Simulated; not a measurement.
# GaCCl (singlet): wB97M-V, B2PLYP, RKS PBE0, RPA-PBE over vertical spin and charge gaps and displaced geometries, cc-pVDZ

How well do these functionals follow the top wave-function level for GaCCl (singlet) over vertical spin and charge gaps and displaced geometries?

Computed with an electronic-structure code, Gaussian basis. Level: cc-pVDZ, all electrons in the functionals, frozen cores in the correlation of double hybrids and RPA.

To be run: wB97M-V, B2PLYP, RKS PBE0, RPA-PBE, at charge 0, singlet; charge 0, triplet; charge 1, doublet; displaced geometry v1; displaced geometry v2 (not every functional at every point).

15 further runs of the same task are left out: 2 for a known fault of the program, 7 that didn't finish, 6 set aside as unsound or not needed.

**1. What is computed**

The geometry is a PBE0/def2-TZVP stationary point (not a proven minimum). No spin-orbit coupling is included. The filled d shell of Ga may be among the frozen orbitals whatever the setting's name suggests; the logs give the count.

3 atoms, charge 0, spin multiplicity 1.

Atoms are counted from 1 here; the program's logs count them from 0.

Bond lengths: C1–Ga2 1.918 Å, Ga2–Cl3 2.123 Å. Angles: C1–Ga2–Cl3 180.0°.

Coordinates:

```mol
CClGa
  3D, bonds by distance, orders not assigned

  3  2  0  0  0  0  0  0  0  0999 V2000
    0.0000    0.0000   -1.9862 C   0  0
    0.0000    0.0000   -0.0682 Ga  0  0
    0.0000    0.0000    2.0545 Cl  0  0
  1  2  8  0
  2  3  8  0
M  END
```

No dispersion term is added; wB97M-V holds VV10 nonlocal correlation.

The geometry shown and the zero of energy belong to the point charge 0, singlet. The yardstick, UCCSD(T), and other wave-function levels (R restricted, U unrestricted, valence and pair active spaces) come from earlier runs.

**2. wB97M-V, charge 0, singlet**

The input, in.yaml:

```yaml
crystal:
  periodic: [false, false, false]
  atoms:
    - {symbol: C, position_ang: [0.000000, 0.000000, -1.986233]}
    - {symbol: Ga, position_ang: [0.000000, 0.000000, -0.068233]}
    - {symbol: Cl, position_ang: [0.000000, 0.000000, 2.054467]}
basis:
  gaussian: {orbitals: cc-pVDZ}
magnetization: {spin_polarized: true, initial_magnetization: 0}
hamiltonian: {xc: {name: wB97M-V}}
output: {orbitals: {seedname: orbitals}}
```

On the command line:

```sh
$ dft run in.yaml --threads 1 --pin off --events-out ev --progress --plain --max-ram 2393MiB
```

The log of the run (excerpt; [...] marks lines left out):

```text
Functional definition: wB97M-V
  name "wB97M-V"
  cite "Mardirossian & Head-Gordon, J. Chem. Phys. 144, 214110 (2016) doi:10.1063/1.4952647"
  cite "Becke, J. Chem. Phys. 107, 8554 (1997) doi:10.1063/1.475007"
  cite "Vydrov & Van Voorhis, J. Chem. Phys. 133, 244103 (2010) doi:10.1063/1.3521275"
  # Of w^i u^j: cxij and so on, Table III.
[...]
  gx(w, u) = 1 - cx + cx01*u + cx10*w
  gss(w, u) = css00 + css04*u^4 + css10*w + css20*w^2 + css43*w^4*u^3
  gos(w, u) = cos00 + cos10*w + (cos20 + cos21*u)*w^2 + (cos60 + cos61*u)*w^6
[...]
      + integral(e_c_pw_mod_opposite_spin*gos(b97_w_opposite, b97_u_opposite)) + vv10(b, c)
653 factors; integrals over basis functions are off by at most 5.0e-4 eV
158 factors; integrals over basis functions are off by at most 2.0e-5 eV
[...]
mean field -65928.76706151 eV, -2422.8375013872 hartree, gradient 7.2e-5 eV, S^2 1.001486; 5 other end points of the search recorded, 0 dependent functions left out
reference -65928.76709749 eV, -2422.8375027093 hartree; 27, 27 occupied and 32, 32 virtual orbitals, 653 factors
Total energy: -65928.76709749 eV, -2422.8375027093 hartree
```

It took 20 s on 1 thread of Intel Xeon Platinum 8488C, shared host; peak memory 0.3 GiB.

From the report: ⟨S²⟩ of the determinant 1.001 (pure singlet: 0.00). The determinant is far from a pure spin state, so its energy mixes those of several spin states (harmless only where they are near-degenerate, as at dissociation).

**3. wB97M-V, charge 0, triplet**

in.yaml: that of step 2 with these lines changed.

```diff
@@ -8,4 +8,4 @@
   gaussian: {orbitals: cc-pVDZ}
-magnetization: {spin_polarized: true, initial_magnetization: 0}
+magnetization: {spin_polarized: true, initial_magnetization: 2}
 hamiltonian: {xc: {name: wB97M-V}}
-output: {orbitals: {seedname: orbitals}}
+output: {forces: true, orbitals: {seedname: orbitals}}
```

The command is unchanged.

The log of the run (excerpt; [...] marks lines left out):

```text
Functional definition: wB97M-V
  name "wB97M-V"
  cite "Mardirossian & Head-Gordon, J. Chem. Phys. 144, 214110 (2016) doi:10.1063/1.4952647"
  cite "Becke, J. Chem. Phys. 107, 8554 (1997) doi:10.1063/1.475007"
  cite "Vydrov & Van Voorhis, J. Chem. Phys. 133, 244103 (2010) doi:10.1063/1.3521275"
  # Of w^i u^j: cxij and so on, Table III.
[...]
  gx(w, u) = 1 - cx + cx01*u + cx10*w
  gss(w, u) = css00 + css04*u^4 + css10*w + css20*w^2 + css43*w^4*u^3
  gos(w, u) = cos00 + cos10*w + (cos20 + cos21*u)*w^2 + (cos60 + cos61*u)*w^6
[...]
      + integral(e_c_pw_mod_opposite_spin*gos(b97_w_opposite, b97_u_opposite)) + vv10(b, c)
653 factors; integrals over basis functions are off by at most 5.0e-4 eV
158 factors; integrals over basis functions are off by at most 2.0e-5 eV
[...]
mean field -65929.25585799 eV, -2422.8554643265 hartree, gradient 1.5e-5 eV, S^2 2.017889; 0 other end points of the search recorded, 0 dependent functions left out
[...]
reference -65929.25589371 eV, -2422.8554656391 hartree; 28, 26 occupied and 31, 33 virtual orbitals, 653 factors
Total energy: -65929.25589371 eV, -2422.8554656391 hartree
Atom 0 at     0.000000     0.000000    -1.986233 Å, force    -0.000000     0.000000    -0.349393 eV/Å
Atom 1 at     0.000000     0.000000    -0.068233 Å, force    -0.000000     0.000000    -0.099071 eV/Å
Atom 2 at     0.000000     0.000000     2.054467 Å, force     0.000000    -0.000000     0.448465 eV/Å
Dipole moment:     0.000000    -0.000000     0.328653 e Å
```

Wall time 8.5 s (1 thread of Intel Xeon Platinum 8488C, shared host); peak memory 0.28 GiB.

From the report: ⟨S²⟩ of the determinant 2.018 (pure triplet: 2.00).

From charge 0, singlet: -47.2 kJ/mol.

**4. wB97M-V, charge 1, doublet**

in.yaml: that of step 3 with these lines changed.

```diff
@@ -8,4 +8,5 @@
   gaussian: {orbitals: cc-pVDZ}
-magnetization: {spin_polarized: true, initial_magnetization: 2}
+total_charge: 1
+magnetization: {spin_polarized: true, initial_magnetization: 1}
 hamiltonian: {xc: {name: wB97M-V}}
-output: {forces: true, orbitals: {seedname: orbitals}}
+output: {orbitals: {seedname: orbitals}}
```

Same command.

The log of the run (excerpt; [...] marks lines left out):

```text
Functional definition: wB97M-V
  name "wB97M-V"
  cite "Mardirossian & Head-Gordon, J. Chem. Phys. 144, 214110 (2016) doi:10.1063/1.4952647"
  cite "Becke, J. Chem. Phys. 107, 8554 (1997) doi:10.1063/1.475007"
  cite "Vydrov & Van Voorhis, J. Chem. Phys. 133, 244103 (2010) doi:10.1063/1.3521275"
  # Of w^i u^j: cxij and so on, Table III.
[...]
  gx(w, u) = 1 - cx + cx01*u + cx10*w
  gss(w, u) = css00 + css04*u^4 + css10*w + css20*w^2 + css43*w^4*u^3
  gos(w, u) = cos00 + cos10*w + (cos20 + cos21*u)*w^2 + (cos60 + cos61*u)*w^6
[...]
      + integral(e_c_pw_mod_opposite_spin*gos(b97_w_opposite, b97_u_opposite)) + vv10(b, c)
651 factors; integrals over basis functions are off by at most 5.0e-4 eV
158 factors; integrals over basis functions are off by at most 2.0e-5 eV
[...]
mean field -65920.12307669 eV, -2422.5198408040 hartree, gradient 3.4e-6 eV, S^2 0.755084; 1 other end points of the search recorded, 0 dependent functions left out
reference -65920.12311317 eV, -2422.5198421449 hartree; 27, 26 occupied and 32, 33 virtual orbitals, 651 factors
Total energy: -65920.12311317 eV, -2422.5198421449 hartree
```

Run time: 12 s. Hardware: 1 thread of Intel Xeon Platinum 8488C, shared host; peak memory 0.3 GiB.

From the report: ⟨S²⟩ of the determinant 0.755 (pure doublet: 0.75).

From charge 0, singlet: +834.0 kJ/mol.

**5. wB97M-V, displaced geometry v1**

The input, in.yaml:

```yaml
crystal:
  periodic: [false, false, false]
  atoms:
    - {symbol: C, position_ang: [-0.015433, -0.009008, -1.964594]}
    - {symbol: Ga, position_ang: [-0.016266, -0.025151, -0.057747]}
    - {symbol: Cl, position_ang: [0.031698, 0.034159, 2.022340]}
basis:
  gaussian: {orbitals: cc-pVDZ}
magnetization: {spin_polarized: true, initial_magnetization: 0}
hamiltonian: {xc: {name: wB97M-V}}
output: {orbitals: {seedname: orbitals}}
```

Launched as before.

The log of the run (excerpt; [...] marks lines left out):

```text
Functional definition: wB97M-V
  name "wB97M-V"
  cite "Mardirossian & Head-Gordon, J. Chem. Phys. 144, 214110 (2016) doi:10.1063/1.4952647"
  cite "Becke, J. Chem. Phys. 107, 8554 (1997) doi:10.1063/1.475007"
  cite "Vydrov & Van Voorhis, J. Chem. Phys. 133, 244103 (2010) doi:10.1063/1.3521275"
  # Of w^i u^j: cxij and so on, Table III.
[...]
  gx(w, u) = 1 - cx + cx01*u + cx10*w
  gss(w, u) = css00 + css04*u^4 + css10*w + css20*w^2 + css43*w^4*u^3
  gos(w, u) = cos00 + cos10*w + (cos20 + cos21*u)*w^2 + (cos60 + cos61*u)*w^6
[...]
      + integral(e_c_pw_mod_opposite_spin*gos(b97_w_opposite, b97_u_opposite)) + vv10(b, c)
653 factors; integrals over basis functions are off by at most 5.1e-4 eV
158 factors; integrals over basis functions are off by at most 1.9e-5 eV
[...]
mean field -65928.73494621 eV, -2422.8363211715 hartree, gradient 3.3e-6 eV, S^2 1.001516; 7 other end points of the search recorded, 0 dependent functions left out
reference -65928.73498216 eV, -2422.8363224927 hartree; 27, 27 occupied and 32, 32 virtual orbitals, 653 factors
Total energy: -65928.73498216 eV, -2422.8363224927 hartree
```

It took 68 s on 1 thread of Intel Xeon Platinum 8488C, shared host; peak memory 0.35 GiB.

From the report: ⟨S²⟩ of the determinant 1.002 (pure singlet: 0.00). The determinant is far from a pure spin state, so its energy mixes those of several spin states (harmless only where they are near-degenerate, as at dissociation).

From charge 0, singlet: +3.1 kJ/mol.

**6. wB97M-V, displaced geometry v2**

The input, in.yaml:

```yaml
crystal:
  periodic: [false, false, false]
  atoms:
    - {symbol: C, position_ang: [0.084376, 0.005225, -1.991236]}
    - {symbol: Ga, position_ang: [-0.080498, 0.013599, -0.061642]}
    - {symbol: Cl, position_ang: [-0.003878, -0.018825, 2.052878]}
basis:
  gaussian: {orbitals: cc-pVDZ}
magnetization: {spin_polarized: true, initial_magnetization: 0}
hamiltonian: {xc: {name: wB97M-V}}
output: {forces: true, orbitals: {seedname: orbitals}}
```

The command is unchanged.

The log of the run:

```text
Functional definition: wB97M-V
  name "wB97M-V"
  cite "Mardirossian & Head-Gordon, J. Chem. Phys. 144, 214110 (2016) doi:10.1063/1.4952647"
  cite "Becke, J. Chem. Phys. 107, 8554 (1997) doi:10.1063/1.475007"
  cite "Vydrov & Van Voorhis, J. Chem. Phys. 133, 244103 (2010) doi:10.1063/1.3521275"
  # Of w^i u^j: cxij and so on, Table III.
  parameter omega = 0.3/bohr
  parameter cx = 0.15
  parameter cx01 = 1.007
  parameter cx10 = 0.259
  parameter css00 = 0.443
  parameter css04 = -1.437
  parameter css10 = -4.535
  parameter css20 = -3.390
  parameter css43 = 4.278
  parameter cos00 = 1.000
  parameter cos10 = 1.358
  parameter cos20 = 2.924
  parameter cos21 = -8.812
  parameter cos60 = -1.390
  parameter cos61 = 9.142
  parameter b = 6.0
  parameter c = 0.01
  gx(w, u) = 1 - cx + cx01*u + cx10*w
  gss(w, u) = css00 + css04*u^4 + css10*w + css20*w^2 + css43*w^4*u^3
  gos(w, u) = cos00 + cos10*w + (cos20 + cos21*u)*w^2 + (cos60 + cos61*u)*w^6
  exchange = spin_sum(e_x_unif_sr(omega)*gx(b97_w, b97_u_x)) + cx*exact_x_sr(omega) + exact_x_lr(omega)
  correlation = spin_sum(e_c_pw_mod_same_spin*gss(b97_w, b97_u_same))
      + integral(e_c_pw_mod_opposite_spin*gos(b97_w_opposite, b97_u_opposite)) + vv10(b, c)
653 factors; integrals over basis functions are off by at most 4.9e-4 eV
158 factors; integrals over basis functions are off by at most 2.0e-5 eV
mean field evaluation 1: about -65926.6330 eV, gradient 1.4e1 eV
mean field evaluation 2: about -65926.8542 eV, gradient 1.4e1 eV
mean field evaluation 4: about -65928.0916 eV, gradient 5.4e-1 eV
mean field evaluation 8: about -65928.1209 eV, gradient 3.3e-2 eV
mean field evaluation 16: about -65928.1209 eV, gradient 5.5e-5 eV
mean field evaluation 32: about -65928.7588 eV, gradient 5.5e-6 eV
mean field evaluation 64: about -65928.7588 eV, gradient 1.8e-6 eV
Error: SIGTERM received: run cancelled behind 73 evaluations of the mean field
```

It took 2.3 min on 1 thread of Intel Xeon Platinum 8488C, shared host.

The run was cut at its time limit; it gives no energy for the table.

**7. B2PLYP, charge 0, singlet**

The input, in.yaml:

```yaml
crystal:
  periodic: [false, false, false]
  atoms:
    - {symbol: C, position_ang: [0.000000, 0.000000, -1.986233]}
    - {symbol: Ga, position_ang: [0.000000, 0.000000, -0.068233]}
    - {symbol: Cl, position_ang: [0.000000, 0.000000, 2.054467]}
basis:
  gaussian: {orbitals: cc-pVDZ}
magnetization: {spin_polarized: true, initial_magnetization: 0}
hamiltonian: {xc: {name: B2PLYP}}
correlation: {electrons: outside_noble_gas}
```

The command is unchanged.

The log of the run (excerpt; [...] marks lines left out):

```text
Functional definition: B2PLYP
  name "B2PLYP"
  cite "Grimme, J. Chem. Phys. 124, 034108 (2006) doi:10.1063/1.2148954"
  cite "Becke, Phys. Rev. A 38, 3098 (1988) doi:10.1103/PhysRevA.38.3098"
  cite "Lee, Yang & Parr, Phys. Rev. B 37, 785 (1988) doi:10.1103/PhysRevB.37.785"
[...]
653 factors; integrals over basis functions are off by at most 5.0e-4 eV
[...]
mean field -65913.80418339 eV, -2422.2876257584 hartree, gradient 2.2e-6 eV, S^2 1.005227; 7 other end points of the search recorded, 0 dependent functions left out
20 core orbitals not correlated: weight in the atoms' cores, before any rotation towards them, 0.939 or more for the frozen orbitals, at most 0.053 for the correlated occupied ones
reference -65913.80430898 eV, -2422.2876303736 hartree; 7, 7 occupied and 32, 32 virtual orbitals, 653 factors
second order -9.41851081 eV of doubles, -0.00000000 eV of singles
Total energy: -65916.34730689 eV, -2422.3810838234 hartree
```

Run time: 9.5 s. Hardware: 1 thread of Intel Xeon Platinum 8488C, shared host.

From the report: ⟨S²⟩ of the determinant 1.005 (pure singlet: 0.00). The determinant is far from a pure spin state, so its energy mixes those of several spin states (harmless only where they are near-degenerate, as at dissociation).

**8. B2PLYP, charge 0, triplet**

in.yaml: that of step 7 with these lines changed.

```diff
@@ -8,3 +8,3 @@
   gaussian: {orbitals: cc-pVDZ}
-magnetization: {spin_polarized: true, initial_magnetization: 0}
+magnetization: {spin_polarized: true, initial_magnetization: 2}
 hamiltonian: {xc: {name: B2PLYP}}
```

Launched as before.

The log of the run (excerpt; [...] marks lines left out):

```text
Functional definition: B2PLYP
  name "B2PLYP"
  cite "Grimme, J. Chem. Phys. 124, 034108 (2006) doi:10.1063/1.2148954"
  cite "Becke, Phys. Rev. A 38, 3098 (1988) doi:10.1103/PhysRevA.38.3098"
  cite "Lee, Yang & Parr, Phys. Rev. B 37, 785 (1988) doi:10.1103/PhysRevB.37.785"
[...]
653 factors; integrals over basis functions are off by at most 5.0e-4 eV
[...]
mean field -65914.16340258 eV, -2422.3008268201 hartree, gradient 4.6e-6 eV, S^2 2.009240; 0 other end points of the search recorded, 0 dependent functions left out
20 core orbitals not correlated: weight in the atoms' cores, before any rotation towards them, 0.938 or more for the frozen orbitals, at most 0.053 for the correlated occupied ones
reference -65914.16352659 eV, -2422.3008313774 hartree; 8, 6 occupied and 31, 33 virtual orbitals, 653 factors
second order -9.34757549 eV of doubles, -0.00000000 eV of singles
Total energy: -65916.68737197 eV, -2422.3935809844 hartree
```

It took 3 s on 1 thread of Intel Xeon Platinum 8488C, shared host.

From the report: ⟨S²⟩ of the determinant 2.009 (pure triplet: 2.00).

From charge 0, singlet: -32.8 kJ/mol.

**9. B2PLYP, charge 1, doublet**

in.yaml: that of step 8 with these lines changed.

```diff
@@ -8,3 +8,4 @@
   gaussian: {orbitals: cc-pVDZ}
-magnetization: {spin_polarized: true, initial_magnetization: 2}
+total_charge: 1
+magnetization: {spin_polarized: true, initial_magnetization: 1}
 hamiltonian: {xc: {name: B2PLYP}}
```

Launched as before.

The log of the run (excerpt; [...] marks lines left out):

```text
Functional definition: B2PLYP
  name "B2PLYP"
  cite "Grimme, J. Chem. Phys. 124, 034108 (2006) doi:10.1063/1.2148954"
  cite "Becke, Phys. Rev. A 38, 3098 (1988) doi:10.1103/PhysRevA.38.3098"
  cite "Lee, Yang & Parr, Phys. Rev. B 37, 785 (1988) doi:10.1103/PhysRevB.37.785"
[...]
651 factors; integrals over basis functions are off by at most 5.0e-4 eV
[...]
mean field -65905.40398673 eV, -2421.9789242249 hartree, gradient 3.5e-6 eV, S^2 1.235862; 7 other end points of the search recorded, 0 dependent functions left out
20 core orbitals not correlated: weight in the atoms' cores, before any rotation towards them, 0.968 or more for the frozen orbitals, at most 0.022 for the correlated occupied ones
reference -65905.40411707 eV, -2421.9789290149 hartree; 7, 6 occupied and 32, 33 virtual orbitals, 651 factors
second order -8.07101818 eV of doubles, -0.00000000 eV of singles
Total energy: -65907.58329198 eV, -2422.0590122157 hartree
```

It took 12 s on 1 thread of Intel Xeon Platinum 8488C, shared host.

From the report: ⟨S²⟩ of the determinant 1.236 (pure doublet: 0.75).

From charge 0, singlet: +845.6 kJ/mol.

**10. B2PLYP, displaced geometry v1**

The input, in.yaml:

```yaml
crystal:
  periodic: [false, false, false]
  atoms:
    - {symbol: C, position_ang: [-0.015433, -0.009008, -1.964594]}
    - {symbol: Ga, position_ang: [-0.016266, -0.025151, -0.057747]}
    - {symbol: Cl, position_ang: [0.031698, 0.034159, 2.022340]}
basis:
  gaussian: {orbitals: cc-pVDZ}
magnetization: {spin_polarized: true, initial_magnetization: 0}
hamiltonian: {xc: {name: B2PLYP}}
correlation: {electrons: outside_noble_gas}
```

The command is unchanged.

The log of the run (excerpt; [...] marks lines left out):

```text
Functional definition: B2PLYP
  name "B2PLYP"
  cite "Grimme, J. Chem. Phys. 124, 034108 (2006) doi:10.1063/1.2148954"
  cite "Becke, Phys. Rev. A 38, 3098 (1988) doi:10.1103/PhysRevA.38.3098"
  cite "Lee, Yang & Parr, Phys. Rev. B 37, 785 (1988) doi:10.1103/PhysRevB.37.785"
[...]
653 factors; integrals over basis functions are off by at most 5.1e-4 eV
[...]
mean field -65913.75563141 eV, -2422.2858415061 hartree, gradient 4.7e-6 eV, S^2 1.005250; 6 other end points of the search recorded, 0 dependent functions left out
20 core orbitals not correlated: weight in the atoms' cores, before any rotation towards them, 0.921 or more for the frozen orbitals, at most 0.070 for the correlated occupied ones
reference -65913.75575768 eV, -2422.2858461463 hartree; 7, 7 occupied and 32, 32 virtual orbitals, 653 factors
second order -9.40084876 eV of doubles, -0.00000000 eV of singles
Total energy: -65916.29398684 eV, -2422.3791243477 hartree
```

Wall time 29 s (1 thread of Intel Xeon Platinum 8488C, shared host).

From the report: ⟨S²⟩ of the determinant 1.005 (pure singlet: 0.00). The determinant is far from a pure spin state, so its energy mixes those of several spin states (harmless only where they are near-degenerate, as at dissociation).

From charge 0, singlet: +5.1 kJ/mol.

**11. B2PLYP, displaced geometry v2**

The input, in.yaml:

```yaml
crystal:
  periodic: [false, false, false]
  atoms:
    - {symbol: C, position_ang: [0.084376, 0.005225, -1.991236]}
    - {symbol: Ga, position_ang: [-0.080498, 0.013599, -0.061642]}
    - {symbol: Cl, position_ang: [-0.003878, -0.018825, 2.052878]}
basis:
  gaussian: {orbitals: cc-pVDZ}
magnetization: {spin_polarized: true, initial_magnetization: 0}
hamiltonian: {xc: {name: B2PLYP}}
correlation: {electrons: outside_noble_gas}
```

The command is unchanged.

The log of the run (excerpt; [...] marks lines left out):

```text
Functional definition: B2PLYP
  name "B2PLYP"
  cite "Grimme, J. Chem. Phys. 124, 034108 (2006) doi:10.1063/1.2148954"
  cite "Becke, Phys. Rev. A 38, 3098 (1988) doi:10.1103/PhysRevA.38.3098"
  cite "Lee, Yang & Parr, Phys. Rev. B 37, 785 (1988) doi:10.1103/PhysRevB.37.785"
[...]
653 factors; integrals over basis functions are off by at most 4.9e-4 eV
[...]
mean field -65913.80428466 eV, -2422.2876294801 hartree, gradient 4.7e-11 eV, S^2 1.005598; 8 other end points of the search recorded, 0 dependent functions left out
20 core orbitals not correlated: weight in the atoms' cores, before any rotation towards them, 0.937 or more for the frozen orbitals, at most 0.056 for the correlated occupied ones
reference -65913.80441033 eV, -2422.2876340983 hartree; 7, 7 occupied and 32, 32 virtual orbitals, 653 factors
second order -9.41230405 eV of doubles, -0.00000000 eV of singles
Total energy: -65916.34573242 eV, -2422.3810259627 hartree
```

Wall time 1.8 min (1 thread of Intel Xeon Platinum 8488C, shared host).

From the report: ⟨S²⟩ of the determinant 1.006 (pure singlet: 0.00). The determinant is far from a pure spin state, so its energy mixes those of several spin states (harmless only where they are near-degenerate, as at dissociation).

From charge 0, singlet: +0.2 kJ/mol.

**12. RKS PBE0, charge 0, singlet**

The input, in.yaml:

```yaml
crystal:
  periodic: [false, false, false]
  atoms:
    - {symbol: C, position_ang: [0.000000, 0.000000, -1.986233]}
    - {symbol: Ga, position_ang: [0.000000, 0.000000, -0.068233]}
    - {symbol: Cl, position_ang: [0.000000, 0.000000, 2.054467]}
basis:
  gaussian: {orbitals: cc-pVDZ}
hamiltonian: {xc: {name: PBE0}}
```

Same command.

The log of the run:

```text
Functional definition: PBE0
  name "PBE0"
  cite "Adamo & Barone, J. Chem. Phys. 110, 6158 (1999) doi:10.1063/1.478522"
  cite "Perdew, Burke & Ernzerhof, Phys. Rev. Lett. 77, 3865 (1996) doi:10.1103/PhysRevLett.77.3865"
  parent pbe
  parameter a = 0.25
  parameter kappa = 0.804
  parameter beta = 0.06672455060314922
  exchange = (1 - a)*pbe_x(kappa = kappa, mu = beta*pi^2/3) + a*exact_x
  correlation = pbe_c(beta = beta)
653 factors; integrals over basis functions are off by at most 5.0e-4 eV
mean field evaluation 1: about -65916.5712 eV, gradient 2.9e1 eV
mean field evaluation 2: about -65902.6177 eV, gradient 6.1e1 eV
mean field evaluation 4: about -65919.3466 eV, gradient 3.6e0 eV
mean field evaluation 8: about -65919.4146 eV, gradient 6.0e-2 eV
mean field evaluation 16: about -65919.4147 eV, gradient 3.4e-5 eV
mean field -65919.41466429 eV, -2422.4938071286 hartree, gradient 3.4e-5 eV, S^2 0.000000; 0 other end points of the search recorded, 0 dependent functions left out
reference -65919.41468657 eV, -2422.4938079474 hartree; 27, 27 occupied and 32, 32 virtual orbitals, 653 factors
Total energy: -65919.41468657 eV, -2422.4938079474 hartree
```

Wall time 1.2 s (1 thread of Intel Xeon Platinum 8488C, shared host).

(Part 1 of 2 ends here.)
